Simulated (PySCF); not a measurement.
**From one method to the next for HgCl**

Starting from one script, swap the method and compare what comes out for HgCl.

The runs use PySCF 2.14.0; method and basis as typed in the scripts.

4 further runs of the same task are left out: 2 for a known fault of the program, 2 that didn't finish.

## Step 1: The starting structure

HgCl: 2 atoms, charge 0, spin multiplicity 2.

Bond lengths: Hg1–Cl2 2.508 Å.

## Step 2: The run that the others are compared with

The input, input.py:

```python
from pyscf import gto, scf

mol = gto.M(
    atom='Hg 0 0 0; Cl 0 0 2.508',
    basis='sbkjc',
    ecp={'Hg': 'sbkjc', 'Cl': 'sbkjc'},
    charge=0,
    spin=1,
    verbose=4,
)
mf = scf.ROHF(mol)
mf.kernel()
mf.dip_moment()
print('orbital energies (hartree):', mf.mo_energy[..., max(0, mol.nelec[1]-3):mol.nelec[0]+3].round(4))
```

On the command line:

```sh
$ OMP_NUM_THREADS=1 python input.py
```

Standard output, cut to the lines that bear on the results:

```text
[lines on the frontier levels of each cycle are left out]
PySCF version 2.14.0

[INPUT] verbose = 4
[INPUT] num. atoms = 2
[INPUT] num. electrons = 27
[INPUT] charge = 0
[INPUT] spin (= nelec alpha-beta = 2S) = 1
[INPUT] symmetry False subgroup None
[INPUT] Mole.unit = angstrom
[INPUT] Symbol           X                Y                Z      unit          X                Y                Z       unit  Magmom
[INPUT]  1 Hg     0.000000000000   0.000000000000   0.000000000000 AA    0.000000000000   0.000000000000   0.000000000000 Bohr   0.0
[INPUT]  2 Cl     0.000000000000   0.000000000000   2.508000000000 AA    0.000000000000   0.000000000000   4.739433120409 Bohr   0.0

nuclear repulsion = 29.539397738756
number of shells = 15
number of NR pGTOs = 73
number of NR cGTOs = 39
basis = sbkjc
ecp = {'Hg': 'sbkjc', 'Cl': 'sbkjc'}

******** <class 'pyscf.scf.rohf.ROHF'> ********
method = ROHF
initial guess = minao
damping factor = 0
level_shift factor = 0
DIIS = <class 'pyscf.scf.diis.CDIIS'>
diis_start_cycle = 1
diis_space = 8
diis_damp = 0
SCF conv_tol = 1e-09
SCF conv_tol_grad = None
SCF max_cycles = 50
direct_scf = True
direct_scf_tol = 1e-13
num. doubly occ = 13  num. singly occ = 1
Set gradient conv threshold to 3.16228e-05
init E= -167.430509930389
cycle= 1 E= -156.044204210273  delta_E= 11.4  |g|= 5.99  |ddm|=  5.6
cycle= 2 E= -156.001371325185  delta_E= 0.0428  |g|= 6.24  |ddm|= 7.34

cycle= 3 E= -166.152741899756  delta_E= -10.2  |g|=  1.5  |ddm|= 6.06
cycle= 4 E= -165.492488250369  delta_E= 0.66  |g|= 2.07  |ddm|=  3.8
cycle= 5 E= -167.470405306327  delta_E= -1.98  |g|= 0.386  |ddm|=  1.6
cycle= 6 E= -167.51254391848  delta_E= -0.0421  |g|= 0.068  |ddm|= 0.268
cycle= 7 E= -167.515553005385  delta_E= -0.00301  |g|= 0.0111  |ddm|= 0.0883
cycle= 8 E= -167.515674616839  delta_E= -0.000122  |g|= 0.00399  |ddm|= 0.0274
cycle= 9 E= -167.51569467488  delta_E= -2.01e-05  |g|= 0.000906  |ddm|= 0.015
cycle= 10 E= -167.515696177253  delta_E= -1.5e-06  |g|= 0.000221  |ddm|= 0.0032
cycle= 11 E= -167.515696296729  delta_E= -1.19e-07  |g|= 4.15e-05  |ddm|= 0.00105
cycle= 12 E= -167.515696298746  delta_E= -2.02e-09  |g|= 6.69e-06  |ddm|= 0.000131
cycle= 13 E= -167.515696298802  delta_E= -5.51e-11  |g|= 1.51e-06  |ddm|= 1.97e-05
Extra cycle  E= -167.515696298803  delta_E= -1.96e-12  |g|= 5.32e-07  |ddm|= 2.72e-06
converged SCF energy = -167.515696298803
Dipole moment(X, Y, Z, Debye): -0.00000,  0.00000, -5.09805
orbital energies (hartree): [-0.4466 -0.4098 -0.4098 -0.1934  0.0438  0.0438  0.1013]
```

Run time: 1 s. Hardware: 1 thread of Arm Neoverse V1, shared host; peak memory 0.11 GiB.

Base result: E(SCF) = -167.515696 Eh, 13 cycles, μ = 5.10 D.

The bond length is a typed value, not an optimised one.

## Step 3: Wb97 (ROKS)

Edit 1 changes functional: none (Hartree–Fock) → wb97; SCF type: ROHF → ROKS; step after the SCF: none → analyze.

input.py: that of step 2 with these lines changed.

```diff
@@ -1,2 +1,2 @@
-from pyscf import gto, scf
+from pyscf import gto, dft
 
@@ -10,4 +10,5 @@
 )
-mf = scf.ROHF(mol)
+mf = dft.ROKS(mol, xc='wb97')
 mf.kernel()
+mf.mulliken_pop()
 mf.dip_moment()
```

On the command line:

```sh
$ OMP_NUM_THREADS=1 python input.py
```

Standard output:

```text
[... 20 set-up lines left out, the same as in an earlier log ...]
******** <class 'pyscf.dft.roks.ROKS'> ********
method = ROKS
[... 13 set-up lines left out, the same as in an earlier log ...]
XC library pyscf.dft.libxc version 7.0.0
    S. Lehtola, C. Steigemann, M. J.T. Oliveira, and M. A.L. Marques.,  SoftwareX 7, 1–5 (2018)
XC functionals = wb97
    J.-D. Chai and M. Head-Gordon.,  J. Chem. Phys. 128, 084106 (2008)
radial grids:
    Treutler-Ahlrichs [JCP 102, 346 (1995); DOI:10.1063/1.469408] (M4) radial grids
[... 1 set-up line left out, the same as in an earlier log ...]
becke partition: Becke, JCP 88, 2547 (1988); DOI:10.1063/1.454033
pruning grids: <function nwchem_prune>
grids dens level: 3
symmetrized grids: False
atomic radii adjust function: <function treutler_atomic_radii_adjust>
small_rho_cutoff = 0
[... 1 set-up line left out, the same as in an earlier log ...]
tot grids = 42624
init E= -167.97790173008
  HOMO = 0.225411802009529  LUMO = 0.232269909641214  gap/eV = 0.18662
cycle= 1 E= -153.69269093302  delta_E= 14.3  |g|= 6.16  |ddm|= 6.32
  HOMO = -1.21531524381663  LUMO = -0.888161242034949  gap/eV = 8.90231
cycle= 2 E= -152.927213944797  delta_E= 0.765  |g|= 7.68  |ddm|= 8.41

WARN: HOMO -0.0200089323994082 >= LUMO -0.856138944479881

cycle= 3 E= -166.819988909945  delta_E= -13.9  |g|= 2.26  |ddm|= 7.29
  HOMO = -0.239000030619004  LUMO = -0.100333675134282  gap/eV = 3.77330
cycle= 4 E= -162.843894614234  delta_E= 3.98  |g|= 2.94  |ddm|= 5.78
  HOMO = -0.331598481625303  LUMO = -0.109460743929914  gap/eV = 6.04468
cycle= 5 E= -168.506953186262  delta_E= -5.66  |g|= 0.715  |ddm|= 2.63
  HOMO = -0.225744355632353  LUMO = 0.0561693781810355  gap/eV = 7.67126
cycle= 6 E= -168.627036964008  delta_E= -0.12  |g|= 0.0953  |ddm|= 0.605
  HOMO = -0.22133766235684  LUMO = 0.0376053879395844  gap/eV = 7.04620
cycle= 7 E= -168.630261304384  delta_E= -0.00322  |g|= 0.02  |ddm|= 0.0983
  HOMO = -0.223672324897779  LUMO = 0.0370871556833645  gap/eV = 7.09563
cycle= 8 E= -168.630559245649  delta_E= -0.000298  |g|= 0.00291  |ddm|= 0.0366
  HOMO = -0.22417808270917  LUMO = 0.0371360459746545  gap/eV = 7.11072
cycle= 9 E= -168.630576945586  delta_E= -1.77e-05  |g|= 0.00226  |ddm|= 0.0106
  HOMO = -0.224351744030984  LUMO = 0.0369517820383343  gap/eV = 7.11043
cycle= 10 E= -168.630584249353  delta_E= -7.3e-06  |g|= 0.000649  |ddm|= 0.00711
  HOMO = -0.224479715923136  LUMO = 0.0368993928242891  gap/eV = 7.11249
cycle= 11 E= -168.630586083498  delta_E= -1.83e-06  |g|= 0.000222  |ddm|= 0.00456
  HOMO = -0.224484793058828  LUMO = 0.0369041299014335  gap/eV = 7.11275
cycle= 12 E= -168.630586242116  delta_E= -1.59e-07  |g|= 4.82e-05  |ddm|= 0.0015
  HOMO = -0.224483921806494  LUMO = 0.0369022821027801  gap/eV = 7.11268
cycle= 13 E= -168.63058624494  delta_E= -2.82e-09  |g|= 5.01e-06  |ddm|= 0.000207
  HOMO = -0.224484899921607  LUMO = 0.0369015595623081  gap/eV = 7.11269
cycle= 14 E= -168.630586244974  delta_E= -3.39e-11  |g|= 1.39e-06  |ddm|= 2.2e-05
  HOMO = -0.224484645108268  LUMO = 0.0369015596901908  gap/eV = 7.11268
Extra cycle  E= -168.630586244976  delta_E= -1.34e-12  |g|= 4.92e-07  |ddm|= 2.78e-06
converged SCF energy = -168.630586244976
 ** Mulliken pop  **
pop of  0 Hg 5s           2.01366
pop of  0 Hg 6s           0.95838
pop of  0 Hg 7s           0.37933
pop of  0 Hg 8s           0.04074
pop of  0 Hg 5px          1.97921
pop of  0 Hg 5py          1.97921
pop of  0 Hg 5pz          1.98236
pop of  0 Hg 6px          0.02922
pop of  0 Hg 6py          0.02922
pop of  0 Hg 6pz          0.18065
pop of  0 Hg 7px          0.01738
pop of  0 Hg 7py          0.01738
pop of  0 Hg 7pz          0.03310
pop of  0 Hg 8px          0.01132
pop of  0 Hg 8py          0.01132
pop of  0 Hg 8pz          0.01299
pop of  0 Hg 5dxy         1.39082
pop of  0 Hg 5dyz         1.39287
pop of  0 Hg 5dz^2        1.36857
pop of  0 Hg 5dxz         1.39287
pop of  0 Hg 5dx2-y2      1.39082
pop of  0 Hg 6dxy         0.46297
pop of  0 Hg 6dyz         0.46040
pop of  0 Hg 6dz^2        0.45904
pop of  0 Hg 6dxz         0.46040
pop of  0 Hg 6dx2-y2      0.46297
pop of  0 Hg 7dxy         0.14622
pop of  0 Hg 7dyz         0.15932
pop of  0 Hg 7dz^2        0.16531
pop of  0 Hg 7dxz         0.15932
pop of  0 Hg 7dx2-y2      0.14622
pop of  1 Cl 3s           1.49981
pop of  1 Cl 4s           0.43897
pop of  1 Cl 3px          1.34570
pop of  1 Cl 3py          1.34570
pop of  1 Cl 3pz          1.06767
pop of  1 Cl 4px          0.60458
pop of  1 Cl 4py          0.60458
pop of  1 Cl 4pz          0.39940
 ** Mulliken atomic charges  **
charge of    0Hg =      0.30641
charge of    1Cl =     -0.30641
Dipole moment(X, Y, Z, Debye): -0.00000, -0.00000, -4.23731
orbital energies (hartree): [-0.4505 -0.3997 -0.3997 -0.2245  0.0369  0.0369  0.0956]
```

Run time: 3.9 s. Hardware: 1 thread of Arm Neoverse V1, shared host; peak memory 0.18 GiB.

Result: E(SCF) = -168.630586 Eh, 14 cycles, μ = 4.24 D.

## Step 4: Revpbe (ROKS)

Edit 2 changes functional: none (Hartree–Fock) → revpbe; SCF type: ROHF → ROKS; step after the SCF: none → analyze.

input.py: that of step 2 with these lines changed.

```diff
@@ -1,2 +1,2 @@
-from pyscf import gto, scf
+from pyscf import gto, dft
 
@@ -10,4 +10,5 @@
 )
-mf = scf.ROHF(mol)
+mf = dft.ROKS(mol, xc='revpbe')
 mf.kernel()
+mf.mulliken_pop()
 mf.dip_moment()
```

On the command line:

```sh
$ OMP_NUM_THREADS=1 python input.py
```

Standard output:

```text
[... 37 set-up lines left out, the same as in an earlier log ...]
XC functionals = revpbe
    Y. Zhang and W. Yang.,  Phys. Rev. Lett. 80, 890 (1998)
    J. P. Perdew, K. Burke, and M. Ernzerhof.,  Phys. Rev. Lett. 77, 3865 (1996)
    J. P. Perdew, K. Burke, and M. Ernzerhof.,  Phys. Rev. Lett. 78, 1396 (1997)
[... 11 set-up lines left out, the same as in an earlier log ...]
init E= -167.838706627796
  HOMO = 0.243043314324197  LUMO = 0.259955820469135  gap/eV = 0.46021
cycle= 1 E= -150.616307291818  delta_E= 17.2  |g|= 6.48  |ddm|= 6.74
  HOMO = -1.32862928013829  LUMO = -1.16597305444412  gap/eV = 4.42610
cycle= 2 E= -149.363048061756  delta_E= 1.25  |g|= 8.92  |ddm|=  9.3

WARN: HOMO -0.15387737989974 >= LUMO -1.00255988216248

cycle= 3 E= -166.237044147413  delta_E= -16.9  |g|= 2.91  |ddm|= 8.32
  HOMO = -0.292784846494716  LUMO = -0.110648677118952  gap/eV = 4.95618
cycle= 4 E= -159.034259443194  delta_E=  7.2  |g|= 3.15  |ddm|= 6.72

WARN: HOMO 0.149679716570768 >= LUMO -0.391152832139894

cycle= 5 E= -167.794896955956  delta_E= -8.76  |g|= 0.964  |ddm|= 6.82

WARN: HOMO -0.095686454974112 >= LUMO -0.238935090296517

cycle= 6 E= -168.288632696239  delta_E= -0.494  |g|= 0.734  |ddm|= 5.67
  HOMO = -0.263323134163748  LUMO = -0.082200666847811  gap/eV = 4.92859
cycle= 7 E= -168.728418689588  delta_E= -0.44  |g|= 0.142  |ddm|= 1.27
  HOMO = -0.20849338650885  LUMO = -0.048099868684421  gap/eV = 4.36453
cycle= 8 E= -168.733779855151  delta_E= -0.00536  |g|= 0.0465  |ddm|= 0.23
  HOMO = -0.216466572377395  LUMO = -0.0509279000852451  gap/eV = 4.50454
cycle= 9 E= -168.734538458658  delta_E= -0.000759  |g|= 0.0157  |ddm|= 0.0503
  HOMO = -0.21627845355112  LUMO = -0.0498406658962665  gap/eV = 4.52900
cycle= 10 E= -168.734745616108  delta_E= -0.000207  |g|= 0.00334  |ddm|= 0.0363
  HOMO = -0.215848477111772  LUMO = -0.0493908833158763  gap/eV = 4.52954
cycle= 11 E= -168.734751652323  delta_E= -6.04e-06  |g|= 0.00173  |ddm|= 0.00681
  HOMO = -0.21600040709991  LUMO = -0.0495953510078959  gap/eV = 4.52811
cycle= 12 E= -168.734753326668  delta_E= -1.67e-06  |g|= 0.000217  |ddm|= 0.00279
  HOMO = -0.215993712056946  LUMO = -0.0496125520758742  gap/eV = 4.52746
cycle= 13 E= -168.734753356073  delta_E= -2.94e-08  |g|= 2.4e-05  |ddm|= 0.000408
  HOMO = -0.215993752361912  LUMO = -0.0496140570831625  gap/eV = 4.52742
cycle= 14 E= -168.734753356527  delta_E= -4.54e-10  |g|= 3.88e-06  |ddm|= 6.19e-05
  HOMO = -0.215993634801045  LUMO = -0.0496146189424075  gap/eV = 4.52740
Extra cycle  E= -168.734753356475  delta_E= 5.2e-11  |g|= 1.04e-05  |ddm|= 2.24e-05
converged SCF energy = -168.734753356475
 ** Mulliken pop  **
pop of  0 Hg 5s           2.01373
pop of  0 Hg 6s           1.04399
pop of  0 Hg 7s           0.38873
pop of  0 Hg 8s           0.04493
pop of  0 Hg 5px          1.98208
pop of  0 Hg 5py          1.98208
pop of  0 Hg 5pz          1.98456
pop of  0 Hg 6px          0.02602
pop of  0 Hg 6py          0.02602
pop of  0 Hg 6pz          0.14759
pop of  0 Hg 7px          0.02283
pop of  0 Hg 7py          0.02283
pop of  0 Hg 7pz          0.01603
pop of  0 Hg 8px          0.01476
pop of  0 Hg 8py          0.01476
pop of  0 Hg 8pz          0.01529
pop of  0 Hg 5dxy         1.37301
pop of  0 Hg 5dyz         1.37557
pop of  0 Hg 5dz^2        1.35042
pop of  0 Hg 5dxz         1.37557
pop of  0 Hg 5dx2-y2      1.37301
pop of  0 Hg 6dxy         0.48061
pop of  0 Hg 6dyz         0.47688
pop of  0 Hg 6dz^2        0.47600
pop of  0 Hg 6dxz         0.47688
pop of  0 Hg 6dx2-y2      0.48061
pop of  0 Hg 7dxy         0.14638
pop of  0 Hg 7dyz         0.15757
pop of  0 Hg 7dz^2        0.15551
pop of  0 Hg 7dxz         0.15757
pop of  0 Hg 7dx2-y2      0.14638
pop of  1 Cl 3s           1.52469
pop of  1 Cl 4s           0.44226
pop of  1 Cl 3px          1.34899
pop of  1 Cl 3py          1.34899
pop of  1 Cl 3pz          1.02599
pop of  1 Cl 4px          0.59532
pop of  1 Cl 4py          0.59532
pop of  1 Cl 4pz          0.37024
 ** Mulliken atomic charges  **
charge of    0Hg =      0.25180
charge of    1Cl =     -0.25180
Dipole moment(X, Y, Z, Debye):  0.00000, -0.00000, -3.21221
orbital energies (hartree): [-0.3222 -0.2561 -0.2561 -0.216  -0.0496 -0.0496 -0.0012]
```

Wall time 3.2 s (1 thread of Arm Neoverse V1, shared host).

Result: E(SCF) = -168.734753 Eh, 14 cycles, μ = 3.21 D.

(Continued in part 2 of 2.)
